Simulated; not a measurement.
# GeAs (quartet): PBE, BLYP, r2SCAN, B97M-V, PBE0, B3LYP, wB97M-V, B2PLYP over vertical spin and charge gaps, def2-QZVPP

Aim: run GeAs (quartet) with these functionals over vertical spin and charge gaps, and hold them against the top wave-function level at the same points.

Method: def2-QZVPP, all electrons in the functionals, frozen cores in the correlation of double hybrids and RPA; program: unnamed code, Gaussian basis.

Plan: PBE, BLYP, r2SCAN, B97M-V, PBE0, B3LYP, wB97M-V, B2PLYP, at charge 0, quartet; charge 0, doublet; charge 0, sextet; charge 1, triplet; charge 1, quintet (not every functional at every point).

10 further runs of the same task are left out: 1 that didn't finish, 9 set aside as unsound or not needed.

## (1) What is computed

The geometry is a PBE0/def2-TZVP stationary point (not a proven minimum). No spin-orbit coupling is included. The filled d shell of Ge, As may be among the frozen orbitals whatever the setting's name suggests; the logs give the count.

2 atoms, charge 0, spin multiplicity 4.

Atoms are counted from 1 here; the program's logs count them from 0.

Bond lengths: Ge1–As2 2.531 Å.

No dispersion term is added; B97M-V, wB97M-V hold VV10 nonlocal correlation. B3LYP takes the VWN-RPA correlation.

The geometry shown and the zero of energy belong to the point charge 0, quartet. The yardstick, RCCSD(T), and other wave-function levels (R restricted, U unrestricted, valence and pair active spaces) come from earlier runs.

## (2) PBE, charge 0, quartet

Contents of in.yaml:

```yaml
crystal:
  periodic: [false, false, false]
  atoms:
    - {symbol: Ge, position_ang: [0.000000, 0.000000, 0.000000]}
    - {symbol: As, position_ang: [0.000000, 0.000000, 2.531100]}
basis:
  gaussian: {orbitals: "def2-QZVPP.json"}
magnetization: {spin_polarized: true, initial_magnetization: 3}
hamiltonian: {xc: {name: PBE}}
output: {orbitals: {seedname: orbitals}}
```

Command:

```bash
dft run in.yaml --threads 1 --pin off --events-out ev --progress --plain --max-ram 2393MiB
```

Standard output (excerpt; [...] marks lines left out):

```text
Functional definition: PBE
  name "PBE"
  cite "Perdew, Burke & Ernzerhof, Phys. Rev. Lett. 77, 3865 (1996) doi:10.1103/PhysRevLett.77.3865"
  parent pbe
[...]
988 factors; their error is unknown
[...]
mean field -117342.00154711 eV, -4312.2390195911 hartree, gradient 5.7e-6 eV, S^2 3.756400; 11 other end points of the search recorded, 0 dependent functions left out
reference -117342.00157898 eV, -4312.2390207623 hartree; 34, 31 occupied and 144, 147 virtual orbitals, 988 factors
Total energy: -117342.00157898 eV, -4312.2390207623 hartree
```

It took 28 s on 1 thread of Arm Neoverse V1, shared host; peak memory 0.4 GiB.

From the report: ⟨S²⟩ of the determinant 3.756 (pure quartet: 3.75).

## (3) PBE, charge 0, sextet

Changes to in.yaml since step 2:

```diff
@@ -7,3 +7,3 @@
   gaussian: {orbitals: "def2-QZVPP.json"}
-magnetization: {spin_polarized: true, initial_magnetization: 3}
+magnetization: {spin_polarized: true, initial_magnetization: 5}
 hamiltonian: {xc: {name: PBE}}
```

Same command.

Standard output (excerpt; [...] marks lines left out):

```text
Functional definition: PBE
  name "PBE"
  cite "Perdew, Burke & Ernzerhof, Phys. Rev. Lett. 77, 3865 (1996) doi:10.1103/PhysRevLett.77.3865"
  parent pbe
[...]
988 factors; their error is unknown
[...]
mean field -117340.44144875 eV, -4312.1816870337 hartree, gradient 1.8e-5 eV, S^2 8.752091; 0 other end points of the search recorded, 0 dependent functions left out
reference -117340.44148329 eV, -4312.1816883029 hartree; 35, 30 occupied and 143, 148 virtual orbitals, 988 factors
Total energy: -117340.44148329 eV, -4312.1816883029 hartree
```

It took 4.7 s on 1 thread of Arm Neoverse V1, shared host.

From the report: ⟨S²⟩ of the determinant 8.752 (pure sextet: 8.75).

From charge 0, quartet: +150.5 kJ/mol.

## (4) PBE, charge 1, triplet

Changes to in.yaml since step 3:

```diff
@@ -7,3 +7,4 @@
   gaussian: {orbitals: "def2-QZVPP.json"}
-magnetization: {spin_polarized: true, initial_magnetization: 5}
+total_charge: 1
+magnetization: {spin_polarized: true, initial_magnetization: 2}
 hamiltonian: {xc: {name: PBE}}
```

Launched as before.

Standard output (excerpt; [...] marks lines left out):

```text
Functional definition: PBE
  name "PBE"
  cite "Perdew, Burke & Ernzerhof, Phys. Rev. Lett. 77, 3865 (1996) doi:10.1103/PhysRevLett.77.3865"
  parent pbe
[...]
988 factors; their error is unknown
[...]
mean field -117335.24355430 eV, -4311.9906679359 hartree, gradient 3.5e-5 eV, S^2 2.004149; 4 other end points of the search recorded, 0 dependent functions left out
reference -117335.24359175 eV, -4311.9906693121 hartree; 33, 31 occupied and 145, 147 virtual orbitals, 988 factors
Total energy: -117335.24359175 eV, -4311.9906693121 hartree
```

It took 14 s on 1 thread of Arm Neoverse V1, shared host; peak memory 0.36 GiB.

From the report: ⟨S²⟩ of the determinant 2.004 (pure triplet: 2.00).

From charge 0, quartet: +652.0 kJ/mol.

## (5) PBE, charge 1, quintet

Changes to in.yaml since step 4:

```diff
@@ -8,3 +8,3 @@
 total_charge: 1
-magnetization: {spin_polarized: true, initial_magnetization: 2}
+magnetization: {spin_polarized: true, initial_magnetization: 4}
 hamiltonian: {xc: {name: PBE}}
```

Launched as before.

Standard output (excerpt; [...] marks lines left out):

```text
Functional definition: PBE
  name "PBE"
  cite "Perdew, Burke & Ernzerhof, Phys. Rev. Lett. 77, 3865 (1996) doi:10.1103/PhysRevLett.77.3865"
  parent pbe
[...]
988 factors; their error is unknown
[...]
mean field -117333.55813312 eV, -4311.9287298500 hartree, gradient 7.2e-5 eV, S^2 6.002271; 1 other end points of the search recorded, 0 dependent functions left out
reference -117333.55817426 eV, -4311.9287313618 hartree; 34, 30 occupied and 144, 148 virtual orbitals, 988 factors
Total energy: -117333.55817426 eV, -4311.9287313618 hartree
```

Wall time 8.5 s (1 thread of Arm Neoverse V1, shared host); peak memory 0.34 GiB.

From the report: ⟨S²⟩ of the determinant 6.002 (pure quintet: 6.00).

From charge 0, quartet: +814.7 kJ/mol.

## (6) BLYP, charge 0, quartet

Contents of in.yaml:

```yaml
crystal:
  periodic: [false, false, false]
  atoms:
    - {symbol: Ge, position_ang: [0.000000, 0.000000, 0.000000]}
    - {symbol: As, position_ang: [0.000000, 0.000000, 2.531100]}
basis:
  gaussian: {orbitals: "def2-QZVPP.json"}
magnetization: {spin_polarized: true, initial_magnetization: 3}
hamiltonian: {xc: {name: BLYP}}
```

The command is unchanged.

Standard output (excerpt; [...] marks lines left out):

```text
Functional definition: BLYP
  name "BLYP"
  cite "Becke, Phys. Rev. A 38, 3098 (1988) doi:10.1103/PhysRevA.38.3098"
  cite "Lee, Yang & Parr, Phys. Rev. B 37, 785 (1988) doi:10.1103/PhysRevB.37.785"
[...]
988 factors; their error is unknown
[...]
mean field -117362.86876440 eV, -4313.0058756822 hartree, gradient 5.2e-6 eV, S^2 3.754234; 11 other end points of the search recorded, 0 dependent functions left out
reference -117362.86900768 eV, -4313.0058846226 hartree; 34, 31 occupied and 144, 147 virtual orbitals, 988 factors
Total energy: -117362.86900768 eV, -4313.0058846226 hartree
```

Wall time 29 s (1 thread of Arm Neoverse V1, shared host); peak memory 0.4 GiB.

From the report: ⟨S²⟩ of the determinant 3.754 (pure quartet: 3.75).

## (7) BLYP, charge 0, sextet

Changes to in.yaml since step 6:

```diff
@@ -7,3 +7,3 @@
   gaussian: {orbitals: "def2-QZVPP.json"}
-magnetization: {spin_polarized: true, initial_magnetization: 3}
+magnetization: {spin_polarized: true, initial_magnetization: 5}
 hamiltonian: {xc: {name: BLYP}}
```

Launched as before.

Standard output (excerpt; [...] marks lines left out):

```text
Functional definition: BLYP
  name "BLYP"
  cite "Becke, Phys. Rev. A 38, 3098 (1988) doi:10.1103/PhysRevA.38.3098"
  cite "Lee, Yang & Parr, Phys. Rev. B 37, 785 (1988) doi:10.1103/PhysRevB.37.785"
[...]
988 factors; their error is unknown
[...]
mean field -117361.06932444 eV, -4312.9397474834 hartree, gradient 9.1e-6 eV, S^2 8.751369; 0 other end points of the search recorded, 0 dependent functions left out
reference -117361.06956584 eV, -4312.9397563546 hartree; 35, 30 occupied and 143, 148 virtual orbitals, 988 factors
Total energy: -117361.06956584 eV, -4312.9397563546 hartree
```

Run time: 4.7 s. Hardware: 1 thread of Arm Neoverse V1, shared host.

From the report: ⟨S²⟩ of the determinant 8.751 (pure sextet: 8.75).

From charge 0, quartet: +173.6 kJ/mol.

## (8) BLYP, charge 1, triplet

Changes to in.yaml since step 7:

```diff
@@ -7,3 +7,4 @@
   gaussian: {orbitals: "def2-QZVPP.json"}
-magnetization: {spin_polarized: true, initial_magnetization: 5}
+total_charge: 1
+magnetization: {spin_polarized: true, initial_magnetization: 2}
 hamiltonian: {xc: {name: BLYP}}
```

Launched as before.

Standard output (excerpt; [...] marks lines left out):

```text
Functional definition: BLYP
  name "BLYP"
  cite "Becke, Phys. Rev. A 38, 3098 (1988) doi:10.1103/PhysRevA.38.3098"
  cite "Lee, Yang & Parr, Phys. Rev. B 37, 785 (1988) doi:10.1103/PhysRevB.37.785"
[...]
988 factors; their error is unknown
[...]
mean field -117356.33777332 eV, -4312.7658661866 hartree, gradient 2.5e-5 eV, S^2 2.002638; 5 other end points of the search recorded, 0 dependent functions left out
reference -117356.33803433 eV, -4312.7658757786 hartree; 33, 31 occupied and 145, 147 virtual orbitals, 988 factors
Total energy: -117356.33803433 eV, -4312.7658757786 hartree
```

Wall time 18 s (1 thread of Arm Neoverse V1, shared host); peak memory 0.36 GiB.

From the report: ⟨S²⟩ of the determinant 2.003 (pure triplet: 2.00).

From charge 0, quartet: +630.1 kJ/mol.

## (9) BLYP, charge 1, quintet

Changes to in.yaml since step 8:

```diff
@@ -8,3 +8,3 @@
 total_charge: 1
-magnetization: {spin_polarized: true, initial_magnetization: 2}
+magnetization: {spin_polarized: true, initial_magnetization: 4}
 hamiltonian: {xc: {name: BLYP}}
```

The command is unchanged.

Standard output (excerpt; [...] marks lines left out):

```text
Functional definition: BLYP
  name "BLYP"
  cite "Becke, Phys. Rev. A 38, 3098 (1988) doi:10.1103/PhysRevA.38.3098"
  cite "Lee, Yang & Parr, Phys. Rev. B 37, 785 (1988) doi:10.1103/PhysRevB.37.785"
[...]
988 factors; their error is unknown
[...]
mean field -117354.47058934 eV, -4312.6972484409 hartree, gradient 3.1e-5 eV, S^2 6.001572; 1 other end points of the search recorded, 0 dependent functions left out
reference -117354.47085104 eV, -4312.6972580585 hartree; 34, 30 occupied and 144, 148 virtual orbitals, 988 factors
Total energy: -117354.47085104 eV, -4312.6972580585 hartree
```

Wall time 9.5 s (1 thread of Arm Neoverse V1, shared host); peak memory 0.33 GiB.

From the report: ⟨S²⟩ of the determinant 6.002 (pure quintet: 6.00).

From charge 0, quartet: +810.3 kJ/mol.

## (10) r2SCAN, charge 0, quartet

Contents of in.yaml:

```yaml
crystal:
  periodic: [false, false, false]
  atoms:
    - {symbol: Ge, position_ang: [0.000000, 0.000000, 0.000000]}
    - {symbol: As, position_ang: [0.000000, 0.000000, 2.531100]}
basis:
  gaussian: {orbitals: "def2-QZVPP.json"}
magnetization: {spin_polarized: true, initial_magnetization: 3}
hamiltonian: {xc: {name: r2SCAN}}
```

The command is unchanged.

Standard output (excerpt; [...] marks lines left out):

```text
Functional definition: r2SCAN
  name "r2SCAN"
  cite "Furness, Kaplan, Ning, Perdew & Sun, J. Phys. Chem. Lett. 11, 8208 (2020) doi:10.1021/acs.jpclett.0c02405"
  cite "Furness, Kaplan, Ning, Perdew & Sun, J. Phys. Chem. Lett. 11, 9248 (2020) doi:10.1021/acs.jpclett.0c03077"
  parent r2scan
[...]
988 factors; their error is unknown
[...]
mean field -117358.88676006 eV, -4312.8595397218 hartree, gradient 8.8e-6 eV, S^2 3.764376; 11 other end points of the search recorded, 0 dependent functions left out
reference -117358.88677377 eV, -4312.8595402255 hartree; 34, 31 occupied and 144, 147 virtual orbitals, 988 factors
Total energy: -117358.88677377 eV, -4312.8595402255 hartree
```

Wall time 73 s (1 thread of Arm Neoverse V1, shared host); peak memory 0.45 GiB.

From the report: ⟨S²⟩ of the determinant 3.764 (pure quartet: 3.75).

## (11) r2SCAN, charge 0, sextet

Changes to in.yaml since step 10:

```diff
@@ -7,3 +7,3 @@
   gaussian: {orbitals: "def2-QZVPP.json"}
-magnetization: {spin_polarized: true, initial_magnetization: 3}
+magnetization: {spin_polarized: true, initial_magnetization: 5}
 hamiltonian: {xc: {name: r2SCAN}}
```

Launched as before.

Standard output (excerpt; [...] marks lines left out):

```text
Functional definition: r2SCAN
  name "r2SCAN"
  cite "Furness, Kaplan, Ning, Perdew & Sun, J. Phys. Chem. Lett. 11, 8208 (2020) doi:10.1021/acs.jpclett.0c02405"
  cite "Furness, Kaplan, Ning, Perdew & Sun, J. Phys. Chem. Lett. 11, 9248 (2020) doi:10.1021/acs.jpclett.0c03077"
  parent r2scan
[...]
988 factors; their error is unknown
[...]
mean field -117357.44024711 eV, -4312.8063813514 hartree, gradient 4.2e-5 eV, S^2 8.755098; 0 other end points of the search recorded, 0 dependent functions left out
reference -117357.44026099 eV, -4312.8063818612 hartree; 35, 30 occupied and 143, 148 virtual orbitals, 988 factors
Total energy: -117357.44026099 eV, -4312.8063818612 hartree
```

Wall time 13 s (1 thread of Arm Neoverse V1, shared host); peak memory 0.26 GiB.

From the report: ⟨S²⟩ of the determinant 8.755 (pure sextet: 8.75).

From charge 0, quartet: +139.6 kJ/mol.

## (12) r2SCAN, charge 1, triplet

Changes to in.yaml since step 11:

```diff
@@ -7,3 +7,4 @@
   gaussian: {orbitals: "def2-QZVPP.json"}
-magnetization: {spin_polarized: true, initial_magnetization: 5}
+total_charge: 1
+magnetization: {spin_polarized: true, initial_magnetization: 2}
 hamiltonian: {xc: {name: r2SCAN}}
```

The command is unchanged.

Standard output (excerpt; [...] marks lines left out):

```text
Functional definition: r2SCAN
  name "r2SCAN"
  cite "Furness, Kaplan, Ning, Perdew & Sun, J. Phys. Chem. Lett. 11, 8208 (2020) doi:10.1021/acs.jpclett.0c02405"
  cite "Furness, Kaplan, Ning, Perdew & Sun, J. Phys. Chem. Lett. 11, 9248 (2020) doi:10.1021/acs.jpclett.0c03077"
  parent r2scan
[...]
988 factors; their error is unknown
[...]
mean field -117351.88895254 eV, -4312.6023750385 hartree, gradient 1.9e-5 eV, S^2 2.008018; 5 other end points of the search recorded, 0 dependent functions left out
reference -117351.88896828 eV, -4312.6023756169 hartree; 33, 31 occupied and 145, 147 virtual orbitals, 988 factors
Total energy: -117351.88896828 eV, -4312.6023756169 hartree
```

Wall time 37 s (1 thread of Arm Neoverse V1, shared host); peak memory 0.4 GiB.

From the report: ⟨S²⟩ of the determinant 2.008 (pure triplet: 2.00).

From charge 0, quartet: +675.2 kJ/mol.

## (13) r2SCAN, charge 1, quintet

Changes to in.yaml since step 12:

```diff
@@ -8,3 +8,3 @@
 total_charge: 1
-magnetization: {spin_polarized: true, initial_magnetization: 2}
+magnetization: {spin_polarized: true, initial_magnetization: 4}
 hamiltonian: {xc: {name: r2SCAN}}
```

Same command.

Standard output (excerpt; [...] marks lines left out):

```text
Functional definition: r2SCAN
  name "r2SCAN"
  cite "Furness, Kaplan, Ning, Perdew & Sun, J. Phys. Chem. Lett. 11, 8208 (2020) doi:10.1021/acs.jpclett.0c02405"
  cite "Furness, Kaplan, Ning, Perdew & Sun, J. Phys. Chem. Lett. 11, 9248 (2020) doi:10.1021/acs.jpclett.0c03077"
  parent r2scan
[...]
988 factors; their error is unknown
[...]
mean field -117350.35209789 eV, -4312.5458966719 hartree, gradient 7.9e-5 eV, S^2 6.005753; 1 other end points of the search recorded, 0 dependent functions left out
reference -117350.35211418 eV, -4312.5458972707 hartree; 34, 30 occupied and 144, 148 virtual orbitals, 988 factors
Total energy: -117350.35211418 eV, -4312.5458972707 hartree
```

Wall time 20 s (1 thread of Arm Neoverse V1, shared host); peak memory 0.37 GiB.

From the report: ⟨S²⟩ of the determinant 6.006 (pure quintet: 6.00).

From charge 0, quartet: +823.5 kJ/mol.

(Continued in part 2 of 3.)
